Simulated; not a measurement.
# F interstitial in AlN

Computed with an electronic-structure code (DFT PBE, scalar-relativistic, plane waves, PAW, unless a step's input says otherwise).

### Step 1. The system as given

The structure is hexagonal, space group P6_3mc (No. 186). Conventional cell: a = 3.130 Å, b = 3.130 Å, c = 5.018 Å, α = 90.00°, β = 90.00°, γ = 120.00°. Al (site symmetry 3m) has 4 N at 1.90 to 1.91 Å as nearest neighbours. N (site symmetry 3m) is surrounded by 4 Al at 1.90 to 1.91 Å.

As a file:

```
Al N
1.0
     3.13021    0.00000    0.00000
    -1.56510    2.71084    0.00000
     0.00000    0.00000    5.01804
Al N
2 2
Direct
  0.66667 0.33333 0.49923
  0.33333 0.66667 0.99923
  0.66667 0.33333 0.88077
  0.33333 0.66667 0.38077
```

It goes back to a database entry, which need not be the stable form.

This cell was relaxed beforehand with the same method: volume 10.65 Å³/atom, gap on the mesh 4.03 eV.

The host's static dielectric tensor, from an earlier linear-response run, has a mean of 8.81.

The perfect supercell (rows 0 -2 1; 2 2 1; -2 0 1 in vectors of this cell) comes from an earlier run at this level (48 atoms, E(σ→0) -22182.0492 eV, gap 4.04 eV on its own mesh).

### Step 2. Setting up the defect

The extra atom is put at (0.069, 0.069, 0.069) of the supercell, the middle of a void of radius 2.00 Å. The start keeps the symmetry of the ideal site. Its neighbours are 3 N at 2.00 Å, 3 Al at 2.09 Å, 3 Al at 2.32 Å.

### Step 3. Charge state 0

Input file input.yaml:

```yaml
crystal:
  lattice:
    - [3.1302084199, -5.4216800216, 5.0180433219]
    - [3.1302084199, 5.4216800216, 5.0180433219]
    - [-6.2604168399, 0.0, 5.0180433219]
  atoms:
    - { symbol: Al, position: [0.6664114086, 0.3330780753, 0.499744742] }
    - { symbol: Al, position: [0.999744742, 0.6664114086, 0.8330780753] }
    - { symbol: Al, position: [0.3330780753, 0.499744742, 0.6664114086] }
    - { symbol: Al, position: [0.8330780753, 0.499744742, 0.1664114086] }
    - { symbol: Al, position: [0.1664114086, 0.3330780753, 0.999744742], spin: 0.1 }
    - { symbol: Al, position: [0.499744742, 0.6664114086, 0.3330780753] }
    - { symbol: Al, position: [0.8330780753, 0.999744742, 0.6664114086] }
    - { symbol: Al, position: [0.1664114086, 0.8330780753, 0.499744742] }
    - { symbol: Al, position: [0.499744742, 0.1664114086, 0.8330780753] }
    - { symbol: Al, position: [0.6664114086, 0.8330780753, 0.999744742] }
    - { symbol: Al, position: [0.999744742, 0.1664114086, 0.3330780753], spin: 0.1 }
    - { symbol: Al, position: [0.3330780753, 0.999744742, 0.1664114086], spin: 0.1 }
    - { symbol: Al, position: [0.6664114086, 0.499744742, 0.8330780753] }
    - { symbol: Al, position: [0.999744742, 0.8330780753, 0.1664114086], spin: 0.1 }
    - { symbol: Al, position: [0.3330780753, 0.6664114086, 0.999744742] }
    - { symbol: Al, position: [0.8330780753, 0.6664114086, 0.499744742] }
    - { symbol: Al, position: [0.1664114086, 0.499744742, 0.3330780753] }
    - { symbol: Al, position: [0.499744742, 0.8330780753, 0.6664114086] }
    - { symbol: Al, position: [0.8330780753, 0.1664114086, 0.999744742], spin: 0.1 }
    - { symbol: Al, position: [0.1664114086, 0.999744742, 0.8330780753], spin: 0.1 }
    - { symbol: Al, position: [0.499744742, 0.3330780753, 0.1664114086] }
    - { symbol: Al, position: [0.6664114086, 0.999744742, 0.3330780753] }
    - { symbol: Al, position: [0.999744742, 0.3330780753, 0.6664114086] }
    - { symbol: Al, position: [0.3330780753, 0.1664114086, 0.499744742] }
    - { symbol: "N", position: [0.7935885914, 0.460255258, 0.6269219247] }
    - { symbol: "N", position: [0.1269219247, 0.7935885914, 0.960255258] }
    - { symbol: "N", position: [0.460255258, 0.6269219247, 0.7935885914] }
    - { symbol: "N", position: [0.960255258, 0.6269219247, 0.2935885914] }
    - { symbol: "N", position: [0.2935885914, 0.460255258, 0.1269219247] }
    - { symbol: "N", position: [0.6269219247, 0.7935885914, 0.460255258] }
    - { symbol: "N", position: [0.960255258, 0.1269219247, 0.7935885914] }
    - { symbol: "N", position: [0.2935885914, 0.960255258, 0.6269219247] }
    - { symbol: "N", position: [0.6269219247, 0.2935885914, 0.960255258] }
    - { symbol: "N", position: [0.7935885914, 0.960255258, 0.1269219247] }
    - { symbol: "N", position: [0.1269219247, 0.2935885914, 0.460255258] }
    - { symbol: "N", position: [0.460255258, 0.1269219247, 0.2935885914] }
    - { symbol: "N", position: [0.460255258, 0.2935885914, 0.6269219247] }
    - { symbol: "N", position: [0.7935885914, 0.6269219247, 0.960255258] }
    - { symbol: "N", position: [0.1269219247, 0.460255258, 0.7935885914] }
    - { symbol: "N", position: [0.6269219247, 0.460255258, 0.2935885914] }
    - { symbol: "N", position: [0.960255258, 0.2935885914, 0.1269219247], spin: 0.1 }
    - { symbol: "N", position: [0.2935885914, 0.6269219247, 0.460255258] }
    - { symbol: "N", position: [0.6269219247, 0.960255258, 0.7935885914] }
    - { symbol: "N", position: [0.960255258, 0.7935885914, 0.6269219247] }
    - { symbol: "N", position: [0.2935885914, 0.1269219247, 0.960255258], spin: 0.1 }
    - { symbol: "N", position: [0.460255258, 0.7935885914, 0.1269219247] }
    - { symbol: "N", position: [0.7935885914, 0.1269219247, 0.460255258] }
    - { symbol: "N", position: [0.1269219247, 0.960255258, 0.2935885914], spin: 0.1 }
    - { symbol: F, position: [0.0694444444, 0.0694444444, 0.0694444444], spin: 0.1 }
  host:
    lattice:
      - [3.1302084199, 0.0, 0.0]
      - [-1.56510421, 2.7108400108, 0.0]
      - [0.0, 0.0, 5.0180433219]
    atoms:
      - { symbol: Al, position: [0.6666666667, 0.3333333333, 0.4992342259] }
      - { symbol: Al, position: [0.3333333333, 0.6666666667, 0.9992342259] }
      - { symbol: "N", position: [0.6666666667, 0.3333333333, 0.8807657741] }
      - { symbol: "N", position: [0.3333333333, 0.6666666667, 0.3807657741] }
basis:
  ecutwfc: 420
  xc_grid: 2
kpoints:
  mp_grid: { grid: [1, 1, 1], shift: [0.0, 0.0, 0.0] }
hamiltonian:
  xc: pbe
scf:
  occupations: { method: gaussian, width: 0.01 }
output:
  forces: true
  stress: false
  eigenvalues: true
  populations: true
  charged_corrections:
    defect_position: [0.06944444, 0.06944444, 0.06944444]
    epsilon: [[8.2944, 0.0, 0.0], [0.0, 8.2944, 0.0], [0.0, 0.0, 9.8365]]
magnetization:
  spin_polarized: true
relax:
  adjacent_minimum: "off"
  f_tol: 0.025
  max_steps: 45
```

Started as:

```bash
dft run input.yaml --threads 4 --pin off --max-ram 8192MiB --backend cpu --events-out ev --progress --plain --runs-dir out
```

What time and memory should one allow on 4 threads of Arm Neoverse V2, shared host?

About 24 s, with a peak of 0.78 GiB.
